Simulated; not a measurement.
# C, C215 defect cell: relaxing cell and atoms, single point and relaxing the atoms

The task, for C, C215 defect cell: 4 runs in a chain (relaxing cell and atoms, single point and relaxing the atoms).

Computed with an electronic-structure code (DFT PBEsol, scalar-relativistic, plane waves, PAW, unless a step's input says otherwise).

**What was measured.**

From “Characterization of the Materials Synthesized by High Pressure-High Temperature Treatment of a Polymer Derived t-BC2N Ceramic”, 2011, pmc:5448883, for a powder of C: lattice constant a 3.567 Å.

“Fermi level pinning by defects can explain the large reported carbon 1s binding energy variations in diamond”, 2019, arxiv:1902.02958 quotes, for a bulk crystal of C: band gap 5.5 eV.

The results are compared with them further down.

## 1. The system as given

The structure is cubic, space group Fd-3m (No. 227). The conventional cell has a = 3.556 Å, b = 3.556 Å, c = 3.556 Å, α = 90.00°, β = 90.00°, γ = 90.00°. C (site symmetry -43m) has 4 C at 1.54 Å as nearest neighbours.

Coordinates:

```
CELL_PARAMETERS angstrom
0.00000 1.77800 1.77800
1.77800 0.00000 1.77800
1.77800 1.77800 0.00000
ATOMIC_POSITIONS crystal
C 0.00000 0.00000 0.00000
C 0.25000 0.25000 0.25000
```

## 2. Relaxing cell and atoms: C, no spin

The input, input.yaml:

```yaml
crystal:
  lattice:
    - [0.0, 1.778, 1.778]
    - [1.778, 0.0, 1.778]
    - [1.778, 1.778, 0.0]
  atoms:
    - { symbol: C, position: [0.0, 0.0, 0.0] }
    - { symbol: C, position: [0.25, 0.25, 0.25] }
scf:
  occupations: { method: gaussian, width: 0.02 }
output:
  forces: true
  stress: true
  eigenvalues: true
kpoints:
  mp_grid: { grid: [26, 26, 26] }
hamiltonian:
  xc: pbesol
relax:
  f_tol: 0.005
  adjacent_minimum: "off"
  cell: { stress_tol: 0.02 }
```

Run with:

```console
> dft run input.yaml --threads 4 --pin off --max-ram 14336MiB --backend cpu --events-out ev --progress --plain --runs-dir out
```

The log of the run:

```text
Warning: RAYON_NUM_THREADS=4 ignored (pool sized by the plan → 4); use --threads N
Engine: dft, x86_64-unknown-linux-gnu
Pseudopotentials: kind: paw
Pseudopotential: C, paw, valence charge 4, recommended cutoff 420 eV (normal), C.paw
Functional definition: PBEsol
  exchange = pbesol_x
  correlation = pbesol_c
Crystal: 2 atoms, lattice volume = 11.242 Å³
Basis set: ecut = 420 eV, 229 PW (Γ), exchange–correlation on 36×36×36 points (8 copies of the dense FFT grid, shifted against one another)
Bands: 8, of which v1, the nominal top of the filled ones, is band 4 counted from 1 (3 counted from 0)
Symmetry: 48 space group operations
Space group: Fd-3m (ITA 227), of the structure as read, at distance tolerance 2.2e-5 Å
k-points: 511 of 17576
Non-local potential: C, projectors of the file, l = 0: 2, l = 1: 2, l = 2: 1
PAW form: soft (Blöchl's): semilocal exchange-correlation on the pseudo side does not see the compensation charge
PAW frozen core: C, regenerated for the run's functional, and the local potential with it (the file was generated under x = pbe(κ = 0.804, μ = 0.2195149727645171), c = pbe(β = 0.06672455060314922))
PAW one-centre angular grid: C, 110 points (default); XC on 64 Gauss nodes
Initial density: superposition of atomic densities (neutral atoms: chi_scale 0, normalization atom), corrected by the library's trained network
Initial wavefunctions: pseudopotential atomic-orbital guess
Functional: x = pbesol(κ = 0.804, μ = 0.12345679012345678), c = pbesol(β = 0.046)
SCF iter   1: F=—  HF=-493.336723 eV  |F-HF|=—  |Δ(HF+E_count)|=         —  Δρ=5.65e-3  dr2=2.90e-3  ethr=1.77e-3  ⟨swp⟩=5.4  Hψ=27165  notcnv=0
preconditioner: auto → none  [insulator: Δε(μ)=4.010 eV  Ē_g=19.713 eV  σ=0.020 eV  W_gap=1.00  n_scr=0 (ndim 8)  ℏωp=31.3 eV  f_vac=0.000  D(μ)=0.00/eV (n_scr^D=0)  ε∞_Penn≈3.5]
SCF iter   2: F=—  HF=-493.335963 eV  |F-HF|=—  |Δ(HF+E_count)|=   7.60e-4  Δρ=2.26e-3  dr2=4.60e-4  ethr=3.63e-5  ⟨swp⟩=2.1  Hψ=10287  notcnv=0
SCF iter   3: F=—  HF=-493.335874 eV  |F-HF|=—  |Δ(HF+E_count)|=   8.93e-5  Δρ=2.12e-4  dr2=2.54e-6  ethr=5.75e-6  ⟨swp⟩=2.1  Hψ=6231  notcnv=0
SCF iter   4: F=—  HF=-493.335876 eV  |F-HF|=—  |Δ(HF+E_count)|=   2.12e-6  Δρ=3.48e-5  dr2=8.64e-8  ethr=3.18e-8  ⟨swp⟩=2.0  Hψ=6132  notcnv=0
iter 5 did not close the SCF: its close was put off for the readings that it lacked (scf_convergence_deferred on its scf_iter line)
SCF iter   5: F=-493.335876 eV  HF=-493.335876 eV  |F-HF|=2.17e-10  |Δ(HF+E_count)|=   3.38e-8  Δρ=3.72e-6  dr2=6.48e-10  ethr=1.08e-9  ⟨swp⟩=2.1  Hψ=6182  notcnv=0
SCF iter   6: F=-493.335876 eV  HF=-493.335876 eV  |F-HF|=1.71e-13  |Δ(HF+E_count)|=  1.37e-10  Δρ=3.89e-8  dr2=2.96e-14  ethr=8.09e-12  ⟨swp⟩=1.0  Hψ=12454  notcnv=0
SCF 1 converged in 6 iterations: F = -493.335876 eV  dr2 = 2.96e-14
relax step   1: F+E_penalty+E_count = -493.33587578 eV  Δ(F+E_penalty+E_count) = +0.000e0 eV  max|allowed force component| = 1.850e-17 eV/Å  Δτ_max = 0.0000 Å  P = -0.831 GPa  Ω = 11.242 Å³  (6 SCF iters, dr2 threshold 1.00e-7 eV, accepted)
Crystal: 2 atoms, lattice volume = 11.229 Å³
Initial density: handed on by an earlier stage of this run
Initial wavefunctions: those handed on with the density
iter 1 solved again at ethr=1.07e-7 eV; its pass at ethr=3.10e-3 eV (dr2=8.59e-6 eV) is discarded
SCF iter   1: F=—  HF=-493.336005 eV  |F-HF|=—  |Δ(HF+E_count)|=         —  Δρ=2.95e-4  dr2=8.32e-6  ethr=1.07e-7  ⟨swp⟩=1.0  Hψ=29514  notcnv=0
preconditioner: auto → none  [insulator: Δε(μ)=4.042 eV  Ē_g=19.728 eV  σ=0.020 eV  W_gap=1.00  n_scr=0 (ndim 8)  ℏωp=31.3 eV  f_vac=0.000  D(μ)=0.00/eV (n_scr^D=0)  ε∞_Penn≈3.5]
SCF iter   2: F=—  HF=-493.336002 eV  |F-HF|=—  |Δ(HF+E_count)|=   2.43e-6  Δρ=1.18e-4  dr2=1.38e-6  ethr=1.04e-7  ⟨swp⟩=1.7  Hψ=5164  notcnv=0
iter 3 did not close the SCF: its close was put off for the readings that it lacked (scf_convergence_deferred on its scf_iter line)
SCF iter   3: F=-493.336002 eV  HF=-493.336002 eV  |F-HF|=3.22e-9  |Δ(HF+E_count)|=   4.37e-7  Δρ=8.07e-6  dr2=2.92e-9  ethr=1.73e-8  ⟨swp⟩=2.2  Hψ=6168  notcnv=0
iter 4 did not close the SCF: its close was put off for the readings that it lacked (scf_convergence_deferred on its scf_iter line)
SCF iter   4: F=-493.336002 eV  HF=-493.336002 eV  |F-HF|=2.73e-12  |Δ(HF+E_count)|=   3.35e-9  Δρ=3.90e-7  dr2=9.95e-12  ethr=3.65e-11  ⟨swp⟩=2.3  Hψ=6195  notcnv=0
iter 5 did not close the SCF: its close was put off for the readings that it lacked (scf_convergence_deferred on its scf_iter line)
SCF iter   5: F=-493.336002 eV  HF=-493.336002 eV  |F-HF|=1.14e-13  |Δ(HF+E_count)|=  1.88e-12  Δρ=3.86e-8  dr2=3.93e-14  ethr=1.00e-12  ⟨swp⟩=1.0  Hψ=4088  notcnv=0
SCF iter   6: F=-493.336002 eV  HF=-493.336002 eV  |F-HF|=1.14e-13  |Δ(HF+E_count)|=  5.68e-14  Δρ=2.94e-9  dr2=6.36e-16  ethr=1.00e-12  ⟨swp⟩=1.0  Hψ=10220  notcnv=0
SCF 2 converged in 6 iterations: F = -493.336002 eV  dr2 = 6.36e-16
relax step   2: F+E_penalty+E_count = -493.33600204 eV  Δ(F+E_penalty+E_count) = -1.263e-4 eV  max|allowed force component| = 1.434e-16 eV/Å  Δτ_max = 0.0000 Å  P = -0.319 GPa  Ω = 11.229 Å³  energy of the carried Pulay correction = +8.122e-5 eV  (6 SCF iters, dr2 threshold 2.00e-7 eV, accepted)
Crystal: 2 atoms, lattice volume = 11.221 Å³
iter 1 solved again at ethr=4.15e-8 eV; its pass at ethr=3.10e-3 eV (dr2=3.32e-6 eV) is discarded
SCF iter   1: F=—  HF=-493.336061 eV  |F-HF|=—  |Δ(HF+E_count)|=         —  Δρ=1.84e-4  dr2=3.22e-6  ethr=4.15e-8  ⟨swp⟩=1.0  Hψ=29511  notcnv=0
preconditioner: auto → none  [insulator: Δε(μ)=4.043 eV  Ē_g=19.739 eV  σ=0.020 eV  W_gap=1.00  n_scr=0 (ndim 8)  ℏωp=31.4 eV  f_vac=0.000  D(μ)=0.00/eV (n_scr^D=0)  ε∞_Penn≈3.5]
SCF iter   2: F=—  HF=-493.336060 eV  |F-HF|=—  |Δ(HF+E_count)|=   8.02e-7  Δρ=7.32e-5  dr2=5.34e-7  ethr=4.02e-8  ⟨swp⟩=1.7  Hψ=5154  notcnv=0
iter 3 did not close the SCF: its close was put off for the readings that it lacked (scf_convergence_deferred on its scf_iter line)
SCF iter   3: F=-493.336060 eV  HF=-493.336060 eV  |F-HF|=1.25e-9  |Δ(HF+E_count)|=   1.69e-7  Δρ=5.02e-6  dr2=1.13e-9  ethr=6.68e-9  ⟨swp⟩=2.2  Hψ=6166  notcnv=0
iter 4 did not close the SCF: its close was put off for the readings that it lacked (scf_convergence_deferred on its scf_iter line)
SCF iter   4: F=-493.336060 eV  HF=-493.336060 eV  |F-HF|=1.48e-12  |Δ(HF+E_count)|=   1.31e-9  Δρ=2.52e-7  dr2=4.35e-12  ethr=1.42e-11  ⟨swp⟩=2.3  Hψ=6201  notcnv=0
iter 5 did not close the SCF: its close was put off for the readings that it lacked (scf_convergence_deferred on its scf_iter line)
SCF iter   5: F=-493.336060 eV  HF=-493.336060 eV  |F-HF|=1.14e-13  |Δ(HF+E_count)|=  1.14e-12  Δρ=2.39e-8  dr2=1.51e-14  ethr=1.00e-12  ⟨swp⟩=1.0  Hψ=4088  notcnv=0
iter 6 did not close the SCF: its close was put off for the readings that it lacked (scf_convergence_deferred on its scf_iter line)
SCF iter   6: F=-493.336060 eV  HF=-493.336060 eV  |F-HF|=2.27e-13  |Δ(HF+E_count)|=  2.27e-13  Δρ=2.05e-9  dr2=3.28e-16  ethr=1.00e-12  ⟨swp⟩=1.0  Hψ=4088  notcnv=0
SCF iter   7: F=-493.336060 eV  HF=-493.336060 eV  |F-HF|=5.68e-14  |Δ(HF+E_count)|=  1.71e-13  Δρ=4.60e-10  dr2=4.28e-18  ethr=1.00e-12  ⟨swp⟩=1.0  Hψ=10220  notcnv=0
SCF 3 converged in 7 iterations: F = -493.336060 eV  dr2 = 4.28e-18
relax step   3: F+E_penalty+E_count = -493.33606025 eV  Δ(F+E_penalty+E_count) = -5.821e-5 eV  max|allowed force component| = 1.295e-16 eV/Å  Δτ_max = 0.0000 Å  P = +0.001 GPa  Ω = 11.221 Å³  energy of the carried Pulay correction = +1.317e-4 eV  (7 SCF iters, dr2 threshold 2.00e-7 eV, accepted)
Initial wavefunctions: pseudopotential atomic-orbital guess (no wavefunctions were taken with the density)
iter 1 solved again at ethr=2.15e-8 eV; its pass at ethr=3.10e-3 eV (dr2=1.72e-6 eV) is discarded
SCF iter   1: F=—  HF=-493.335914 eV  |F-HF|=—  |Δ(HF+E_count)|=         —  Δρ=1.79e-5  dr2=5.10e-9  ethr=2.15e-8  ⟨swp⟩=3.4  Hψ=39663  notcnv=0
SCF iter   2: F=—  HF=-493.335914 eV  |F-HF|=—  |Δ(HF+E_count)|=   5.33e-7  Δρ=8.88e-6  dr2=1.16e-9  ethr=6.37e-11  ⟨swp⟩=1.6  Hψ=4870  notcnv=0
iter 3 did not close the SCF: its close was put off for the readings that it lacked (scf_convergence_deferred on its scf_iter line)
SCF iter   3: F=-493.335914 eV  HF=-493.335914 eV  |F-HF|=2.39e-12  |Δ(HF+E_count)|=   1.38e-9  Δρ=3.72e-7  dr2=2.89e-12  ethr=1.45e-11  ⟨swp⟩=2.0  Hψ=6132  notcnv=0
iter 4 did not close the SCF: its close was put off for the readings that it lacked (scf_convergence_deferred on its scf_iter line)
SCF iter   4: F=-493.335914 eV  HF=-493.335914 eV  |F-HF|=5.68e-14  |Δ(HF+E_count)|=  2.67e-12  Δρ=1.35e-8  dr2=7.52e-15  ethr=1.00e-12  ⟨swp⟩=1.0  Hψ=4088  notcnv=0
iter 5 did not close the SCF: its close was put off for the readings that it lacked (scf_convergence_deferred on its scf_iter line)
SCF iter   5: F=-493.335914 eV  HF=-493.335914 eV  |F-HF|=5.68e-14  |Δ(HF+E_count)|=  1.14e-13  Δρ=3.32e-9  dr2=7.81e-16  ethr=1.00e-12  ⟨swp⟩=1.0  Hψ=4088  notcnv=0
iter 6 did not close the SCF: its close was put off for the readings that it lacked (scf_convergence_deferred on its scf_iter line)
SCF iter   6: F=-493.335914 eV  HF=-493.335914 eV  |F-HF|=0.00e0  |Δ(HF+E_count)|=  1.14e-13  Δρ=3.87e-10  dr2=4.22e-18  ethr=1.00e-12  ⟨swp⟩=1.0  Hψ=4088  notcnv=0
SCF iter   7: F=-493.335914 eV  HF=-493.335914 eV  |F-HF|=0.00e0  |Δ(HF+E_count)|=  5.68e-14  Δρ=1.82e-10  dr2=3.02e-18  ethr=1.00e-12  ⟨swp⟩=1.8  Hψ=10819  notcnv=0
SCF 4 converged in 7 iterations: F = -493.335914 eV  dr2 = 3.02e-18
relax step   4: F+E_penalty+E_count = -493.33591410 eV  Δ(F+E_penalty+E_count) = +1.461e-4 eV  max|allowed force component| = 2.961e-16 eV/Å  Δτ_max = 0.0000 Å  P = -0.019 GPa  Ω = 11.221 Å³  stress off target by 1.87e-2 GPa  SCF on the basis re-selected at this cell (its energy is not comparable with the rows above)  (7 SCF iters)
basis re-selected at this cell: Δ(F+E_penalty+E_count) = +1.461e-4 eV, ΔP = -0.019 GPa vs the last step (what re-selecting the basis moved, of the pressure what is left beyond the Pulay correction that the steps carried, after the strain that the cell walked since its last selection, with what the two solves' SCF thresholds leave and, on support functions, any second-order correction that the steps lacked; it is no measure of the basis error at this ecutwfc). This SCF's stress stands 1.87e-2 GPa from its target on what of the cell is left free (relax.cell.stress_tol is 2.00e-2 GPa) and its largest allowed force component is 2.96e-16 eV/Å (relax.f_tol is 5.00e-3 eV/Å): within both
SCF converged after 7 iterations
Free energy (F): -493.335914 eV
Harris-Foulkes:  -493.335914 eV  (|F-HF|=0.00e0)
Internal energy: -493.335914 eV  (E = F + TS)
E sigma→0 (E₀):  -493.335914 eV
Fermi energy:    15.507490 eV
--- Per-component energies (eV) ---
  E_band       = 35.316032
  E_kinetic    = 184.672733
  E_local      = -120.852152  (includes V_loc(G=0)·N_el)
  E_nonlocal   = 53.509216
  E_hartree    = 26.158527
  E_xc         = -96.918263
  E_vxc        = -120.693531  (∫ρ·V_xc dr)
  E_paw        = -190.725106  (= ΣΔE_a)
  E_vpaw       = -13.637305  (= ΣTr[D̂ρ^β])
  E_aug_tail   = 0.000017  (compensation charges beyond the density's cutoff)
  E_ewald      = -349.223087
  E_core_change = 0.042201  (= ΣΔE_core)
  E_smearing   = -0.000000  (= −TS)
  E_closure    = -0.000000  (closes the sum)
  Σ components = -493.335914   (vs F -493.335914, Δ=0.00e0)
--- Forces (eV/Å), atoms counted from 1 ---
  atom   1  C     -0.00000000    -0.00000000    -0.00000000
  atom   2  C      0.00000000     0.00000000     0.00000000
  max |Σ_I F_I| component: 5.44e-17 eV/Å
--- Stress (GPa, compression-positive) ---
       -0.018706       0.000000       0.000000
        0.000000      -0.018706      -0.000000
        0.000000      -0.000000      -0.018706
  P = ⅓ Tr σ = -0.0187 GPa (-0.187 kbar)
--- Band table (eV; the first three rows and the last of 511) ---
  k-point 0: bands = ["-8.1816", "13.4862", "13.4862", "13.4862", "19.0565", "19.0565", "19.0565", "27.0459"]
  k-point 1: bands = ["-8.1402", "13.1869", "13.4107", "13.4107", "19.1557", "19.1557", "19.2464", "27.0777"]
  k-point 2: bands = ["-8.0161", "12.4027", "13.2012", "13.2012", "19.4288", "19.4288", "19.7005", "27.1721"]
  k-point 510: bands = ["1.4513", "1.4513", "5.0083", "5.0083", "23.7346", "23.7346", "26.1637", "26.1637"]
--- Relaxed structure (3 steps of the walk, 3 accepted, 1 SCFs on fresh bases) ---
  F+E_penalty+E_count = -493.33591410 eV   max|allowed force component| = 2.961e-16 eV/Å   (the final SCF, on the basis selected at the relaxed cell)
  cell:  # Å, volume = 11.2212 Å³
    - [9.235361809623255e-35, 1.776926783707406, 1.776926783707406]
    - [1.776926783707406, 2.547686016447795e-35, 1.776926783707406]
    - [1.776926783707406, 1.776926783707406, 1.0986895945931115e-34]
  atoms:
    - { symbol: C, position: [2.6797921458565835e-36, 1.5655627799477935e-35, -6.628959518697865e-36] }
    - { symbol: C, position: [0.25, 0.25, 0.25] }
```

Wall time 3.5 s (4 threads of Intel Xeon Platinum 8488C (Sapphire Rapids), shared host); peak memory 0.41 GiB.

Step by step:

```
step  E - E(step 1) (eV/cell)  largest force component (eV/Å)  pressure (GPa)  volume (Å³)
   1                   0.0000                          0.0000           -0.83        11.24
   2                  -0.0001                          0.0000           -0.32        11.23
   3                  -0.0002                          0.0000            0.00        11.22
   4                   0.0000                          0.0000           -0.02        11.22
```

Step 1 is the start. Step 4 repeats the geometry before it on a plane-wave basis chosen anew for that cell, so its energy need not be comparable with the rows above.

Lengths and angles in the start's conventional setting:

|  | before | after | change |
| --- | --- | --- | --- |
| a (Å) | 3.556 | 3.554 | -0.1 % |
| b (Å) | 3.556 | 3.554 | -0.1 % |
| c (Å) | 3.556 | 3.554 | -0.1 % |
| volume (Å³/atom) | 5.62 | 5.61 | -0.2 % |
| shortest distance (Å) | 1.540 | 1.539 | -0.1 % |
| space group (0.01 Å) | Fd-3m | Fd-3m | same |

The run keeps the 48 symmetry operations of the start, so it could not have lowered the symmetry.

(Continued in part 2 of 4.)
